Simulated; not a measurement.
# SiGeH₆ (singlet): one geometry, many settings at distance Ge1–H5 along a hydrogen transfer = 1.427 Å

Aim: run SiGeH₆ (singlet) at one geometry under a spread of methods and options, and see what each costs and gives.

The runs use an electronic-structure code, Gaussian basis; the settings change from run to run.

6 further runs of the same task are left out: 6 that didn't finish.

### 1 The geometry

The geometry derives from fragments relaxed apart (PBE0/def2-TZVP) and kept rigid, so it is no stationary point. A hydrogen atom is moved between rigid fragments. No spin-orbit coupling is included. The filled d shell of Ge may be among the frozen orbitals whatever the setting's name suggests; the logs give the count.

8 atoms, charge 0, spin multiplicity 1.

Atoms are counted from 1 here; the program's logs count them from 0.

Bond lengths: Ge1–H2 1.534 Å, Ge1–H3 1.534 Å, Ge1–H4 1.534 Å, Ge1–H5 1.427 Å, Si6–H7 1.526 Å, Si6–H8 1.526 Å. Angles: H2–Ge1–H3 109.5°, H2–Ge1–H4 109.5°, H2–Ge1–H5 109.5°, H3–Ge1–H4 109.5°, H3–Ge1–H5 109.5°, H4–Ge1–H5 109.5°, H7–Si6–H8 91.2°.

As a file:

```xyz
8

Ge   -0.95695    0.01651    0.00000
H    -1.46840    1.46311    0.00000
H    -1.46840   -0.70679    1.25279
H    -1.46840   -0.70679   -1.25279
H     0.47005    0.01651    0.00000
Si    2.40005    0.01651    0.00000
H     3.01223   -0.85778    1.09001
H     3.01223   -0.85778   -1.09001
```

### 2 HF/6-31G

Input file in.yaml:

```yaml
crystal:
  periodic: [false, false, false]
  atoms:
    - {symbol: Ge, position_ang: [-0.956947, 0.016507, 0.000000]}
    - {symbol: H, position_ang: [-1.468397, 1.463106, 0.000001]}
    - {symbol: H, position_ang: [-1.468396, -0.706793, 1.252791]}
    - {symbol: H, position_ang: [-1.468397, -0.706793, -1.252792]}
    - {symbol: H, position_ang: [0.470053, 0.016507, 0.000000]}
    - {symbol: Si, position_ang: [2.400053, 0.016507, 0.000000]}
    - {symbol: H, position_ang: [3.012234, -0.857778, 1.090012]}
    - {symbol: H, position_ang: [3.012233, -0.857777, -1.090013]}
basis:
  gaussian: {orbitals: 6-31G}
magnetization: {spin_polarized: false}
hamiltonian: {xc: hf}
scf: {lower_state_search: full}
output: {orbitals: {seedname: orbitals}}
```

Command:

```sh
dft run in.yaml --threads 1 --pin off --events-out ev --progress --plain --max-ram 2393MiB
```

The program printed:

```text
Functional definition: HF
  name "HF"
  cite "Fock, Z. Phys. 61, 126 (1930) doi:10.1007/BF01340294"
  parent pbe
  exchange = exact_x
  correlation = 0
582 factors; integrals over basis functions are off by at most 5.5e-4 eV
mean field evaluation 1: about -64415.6049 eV, gradient 1.2e1 eV
mean field evaluation 2: about -64415.6085 eV, gradient 1.2e1 eV
mean field evaluation 4: about -64416.3566 eV, gradient 2.0e0 eV
mean field evaluation 8: about -64416.3665 eV, gradient 8.8e-4 eV
mean field -64416.36651451 eV, -2367.2578064266 hartree, gradient 2.7e-5 eV, S^2 0.000000; 0 other end points of the search recorded, 0 dependent functions left out
reference -64416.36651451 eV, -2367.2578064266 hartree; 26, 26 occupied and 28, 28 virtual orbitals, 582 factors
Total energy: -64416.36651451 eV, -2367.2578064266 hartree
```

Run time: 0.69 s. Hardware: 1 thread of AMD EPYC 7R43, shared host.

### 3 CCSDT/STO-3G

in.yaml, as its differences from that of step 2:

```diff
@@ -12,6 +12,5 @@
 basis:
-  gaussian: {orbitals: 6-31G}
-magnetization: {spin_polarized: false}
-hamiltonian: {xc: hf}
-scf: {lower_state_search: full}
-output: {orbitals: {seedname: orbitals}}
+  gaussian: {orbitals: STO-3G}
+magnetization: {spin_polarized: true, initial_magnetization: 0}
+hamiltonian: {xc: {name: B3LYP}}
+correlation: {method: ccsdt, electrons: outside_noble_gas, diis_vectors: 4}
```

Launched as before.

The program printed, cut to the lines that bear on the results:

```text
Functional definition: B3LYP
  name "B3LYP"
  cite "Stephens, Devlin, Chabalowski & Frisch, J. Phys. Chem. 98, 11623 (1994) doi:10.1021/j100096a001"
  cite "Becke, Phys. Rev. A 38, 3098 (1988) doi:10.1103/PhysRevA.38.3098"
  cite "Lee, Yang & Parr, Phys. Rev. B 37, 785 (1988) doi:10.1103/PhysRevB.37.785"
  cite "Vosko, Wilk & Nusair, Can. J. Phys. 58, 1200 (1980) doi:10.1139/p80-159"
[...]
481 factors; integrals over basis functions are off by at most 3.5e-8 eV
[...]
mean field -63747.28418529 eV, -2342.6694843482 hartree, gradient 5.0e-6 eV, S^2 0.000000; 2 other end points of the search recorded, 0 dependent functions left out
19 core orbitals not correlated: weight in the atoms' cores, before any rotation towards them, 0.853 or more for the frozen orbitals, at most 0.082 for the correlated occupied ones
reference -63693.40469462 eV, -2340.6894495869 hartree; 7, 7 occupied and 7, 7 virtual orbitals, 481 factors
second order -2.15258137 eV of doubles, -0.11362461 eV of singles
cycle   1  -2.92768025 eV  change   -6.6e-1 eV  update   7.4e-2
[...]
cycle  14  -3.34544512 eV  change    9.1e-7 eV  update   7.4e-7
Total energy: -63696.75013974 eV, -2340.8123924273 hartree
```

Wall time 3.5 s (1 thread of AMD EPYC 7R43, shared host).

From the report: ⟨S²⟩ of the determinant 0.000 (pure singlet: 0.00); correlation -3.3454 eV; T1 0.013; largest double amplitude 0.12. The orbitals are Kohn-Sham ones, so correlation energy and T1 don't compare with those on Hartree-Fock orbitals.

### 4 MP2 on RHF/cc-pVDZ

in.yaml, as its differences from that of step 3:

```diff
@@ -12,5 +12,6 @@
 basis:
-  gaussian: {orbitals: STO-3G}
-magnetization: {spin_polarized: true, initial_magnetization: 0}
-hamiltonian: {xc: {name: B3LYP}}
-correlation: {method: ccsdt, electrons: outside_noble_gas, diis_vectors: 4}
+  gaussian: {orbitals: cc-pVDZ}
+magnetization: {spin_polarized: false}
+correlation: {method: mp2, electrons: outside_noble_gas}
+scf: {lower_state_search: full}
+output: {forces: true}
```

The command is unchanged.

The program printed, cut to the lines that bear on the results:

```text
Functional definition: HF
  name "HF"
  cite "Fock, Z. Phys. 61, 126 (1930) doi:10.1007/BF01340294"
  parent pbe
[...]
768 factors; integrals over basis functions are off by at most 1.3e-3 eV
[...]
mean field -64426.56853836 eV, -2367.6327238880 hartree, gradient 2.4e-6 eV, S^2 0.000000; 0 other end points of the search recorded, 0 dependent functions left out; unrestricted orbitals would lower it
19 core orbitals not correlated: weight in the atoms' cores, before any rotation towards them, 0.999 or more for the frozen orbitals, at most 0.001 for the correlated occupied ones
reference -64426.56853836 eV, -2367.6327238880 hartree; 7, 7 occupied and 49, 49 virtual orbitals, 768 factors
second order -5.71297231 eV of doubles, -0.00000000 eV of singles
[...]
Total energy: -64432.28151066 eV, -2367.8426717479 hartree
Atom 0 at    -0.956947     0.016507     0.000000 Å, force    -3.512363    -0.297156    -0.000000 eV/Å
Atom 1 at    -1.468397     1.463106     0.000001 Å, force     0.159953     0.057662     0.000000 eV/Å
Atom 2 at    -1.468396    -0.706793     1.252791 Å, force    -0.013992    -0.034400     0.062467 eV/Å
Atom 3 at    -1.468397    -0.706793    -1.252792 Å, force    -0.013992    -0.034400    -0.062467 eV/Å
Atom 4 at     0.470053     0.016507     0.000000 Å, force     2.528246    -0.258698    -0.000000 eV/Å
Atom 5 at     2.400053     0.016507     0.000000 Å, force     1.893777     1.183829    -0.000000 eV/Å
Atom 6 at     3.012234    -0.857778     1.090012 Å, force    -0.520814    -0.308419     0.146876 eV/Å
Atom 7 at     3.012233    -0.857777    -1.090013 Å, force    -0.520814    -0.308419    -0.146876 eV/Å
Dipole moment:    -0.336350    -0.049210    -0.000000 e Å
```

It took 2.8 s on 1 thread of AMD EPYC 7R43, shared host.

### 5 CCSD(T)/cc-pVDZ

in.yaml, as its differences from that of step 4:

```diff
@@ -14,4 +14,4 @@
 magnetization: {spin_polarized: false}
-correlation: {method: mp2, electrons: outside_noble_gas}
-scf: {lower_state_search: full}
+hamiltonian: {xc: {name: PBE0}}
+correlation: {method: ccsd_t, electrons: outside_noble_gas}
 output: {forces: true}
```

Launched as before.

The program printed, cut to the lines that bear on the results:

```text
Functional definition: PBE0
  name "PBE0"
  cite "Adamo & Barone, J. Chem. Phys. 110, 6158 (1999) doi:10.1063/1.478522"
  cite "Perdew, Burke & Ernzerhof, Phys. Rev. Lett. 77, 3865 (1996) doi:10.1103/PhysRevLett.77.3865"
  parent pbe
[...]
768 factors; integrals over basis functions are off by at most 1.3e-3 eV
[...]
mean field -64478.74386641 eV, -2369.5501318282 hartree, gradient 4.5e-6 eV, S^2 0.000000; 0 other end points of the search recorded, 0 dependent functions left out
19 core orbitals not correlated: weight in the atoms' cores, before any rotation towards them, 0.999 or more for the frozen orbitals, at most 0.001 for the correlated occupied ones
reference -64426.03551448 eV, -2367.6131356217 hartree; 7, 7 occupied and 49, 49 virtual orbitals, 768 factors
second order -5.97330954 eV of doubles, -0.26195289 eV of singles
cycle   1  -7.17944011 eV  change   -9.5e-1 eV  update   7.3e-2
[...]
cycle  11  -7.54788580 eV  change   -5.3e-7 eV  update   2.9e-6
perturbative correction -0.17738602 eV, -0.0065188161 hartree
[...]
Total energy: -64433.76078630 eV, -2367.8970341247 hartree
Atom 0 at    -0.956947     0.016507     0.000000 Å, force    -3.459556    -0.287786    -0.000000 eV/Å
Atom 1 at    -1.468397     1.463106     0.000001 Å, force     0.107956     0.165056    -0.000000 eV/Å
Atom 2 at    -1.468396    -0.706793     1.252791 Å, force    -0.056694    -0.086398     0.153300 eV/Å
Atom 3 at    -1.468397    -0.706793    -1.252792 Å, force    -0.056694    -0.086398    -0.153300 eV/Å
Atom 4 at     0.470053     0.016507     0.000000 Å, force     2.540296    -0.254796    -0.000000 eV/Å
Atom 5 at     2.400053     0.016507     0.000000 Å, force     1.826661     1.303444    -0.000000 eV/Å
Atom 6 at     3.012234    -0.857778     1.090012 Å, force    -0.450984    -0.376560     0.224574 eV/Å
Atom 7 at     3.012233    -0.857777    -1.090013 Å, force    -0.450984    -0.376560    -0.224574 eV/Å
Dipole moment:    -0.329470    -0.037635     0.000000 e Å
```

Wall time 10 s (1 thread of AMD EPYC 7R43, shared host).

From the report: correlation -7.7253 eV; T1 0.018; largest double amplitude 0.08. The orbitals are Kohn-Sham ones, so correlation energy and T1 don't compare with those on Hartree-Fock orbitals.

### 6 The runs in one table

| level | correlated | functions | energy (eV) | time |
| --- | --- | --- | --- | --- |
| HF/6-31G |  | 54 | -64416.3665 | 0.69 s |
| CCSDT/STO-3G (on B3LYP orbitals) | outside noble gas | 33 | -63696.7501 | 3.5 s |
| MP2 on RHF/cc-pVDZ | outside noble gas | 75 | -64432.2815 | 2.8 s |
| CCSD(T)/cc-pVDZ (on PBE0 orbitals) | outside noble gas | 75 | -64433.7608 | 10 s |

### 7 Results

| quantity | value |
| --- | --- |
| runs | 4 |
| quickest | HF/6-31G, 0.69 s |
| slowest | CCSD(T)/cc-pVDZ (on PBE0 orbitals), 10 s |

What this shows: Total energies in different bases, with other cores or another treatment of relativity can't be set against each other. CCSD(T)/cc-pVDZ (on PBE0 orbitals) took 15 times as long as HF/6-31G; the jobs differ in more than the method.
